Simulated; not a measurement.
# YScO2 under changes of volume

One of the cells (17.077 Å³/atom); the others are scaled copies at fixed shape and fractional positions:

```xyz
4
Lattice="1.7933 1.0353 6.1318 -1.7933 1.0353 6.1318 0.0000 -2.0707 6.1318" Properties=species:S:1:pos:R:3 pbc="T T T"
Y     0.0000    0.0000    9.1977
Sc    0.0000    0.0000    0.0000
O     0.0000    0.0000   16.3723
O     0.0000    0.0000    2.0231
```

The cell comes from a database or a generator and needn't be the stable form of this composition.

* Program: an electronic-structure code
* Functional: PBEsol
* Potentials or basis: built-in PAW
* Cutoff: 420 eV (not typed: the program's choice for these potentials)
* k mesh: 9 × 9 × 9
* Occupations: fermi-dirac, width 0.05 eV
* Spin: no spin polarisation

| volume (Å³/atom) | energy over the lowest point (meV/atom) | pressure (GPa) | largest force (eV/Å) |
| --- | --- | --- | --- |
| 16.052 | 2.07 | 2.4 | 0.087 |
| 16.394 | 0.00 | -0.4 | 0.059 |
| 16.736 | 3.49 | -2.9 | 0.032 |
| 17.077 | 12.05 | -5.1 | 0.007 |
| 17.419 | ? | ? | ? |
| 17.760 | 42.22 | -8.9 | 0.037 |
| 18.102 | 62.98 | -10.5 | 0.058 |

**Question.** What does the run at 17.419 Å³/atom give?

**Answer.** Energy over the lowest point 25.11 meV/atom; pressure -7.1 GPa; largest force 0.016 eV/Å.

Worked out: A Birch-Murnaghan fit of order 3 (a polynomial in V^(-2/3)) to the other rows has its minimum at 16.34 Å³/atom with B0 = V·E''(V) = 128 GPa and B' = 4.2 at fixed shape and positions, which overstates the stiffness. It gives 25.13 meV/atom at 17.419 Å³/atom, against the run's 25.11, and -dE/dV = -7.1 GPa, against -7.1.

Energies are extrapolated to zero smearing.

Caveats: the PAW data sets come from PBE, with cores solved anew for the run's functional, which leaves a small shift of forces and pressure.

Timing: 7 timed runs behind this (PBEsol single point; inputs of 4 atoms) needed 7.6 to 14 s of wall time each (median 10 s), on one thread of Intel Xeon at 2.3 GHz. Launch command: `dft run input.yaml --threads 1 --pin off --max-ram 3584MiB --backend cpu --events-out ev --progress --plain --runs-dir out`. The hosts were shared with other jobs. The program was a development build.
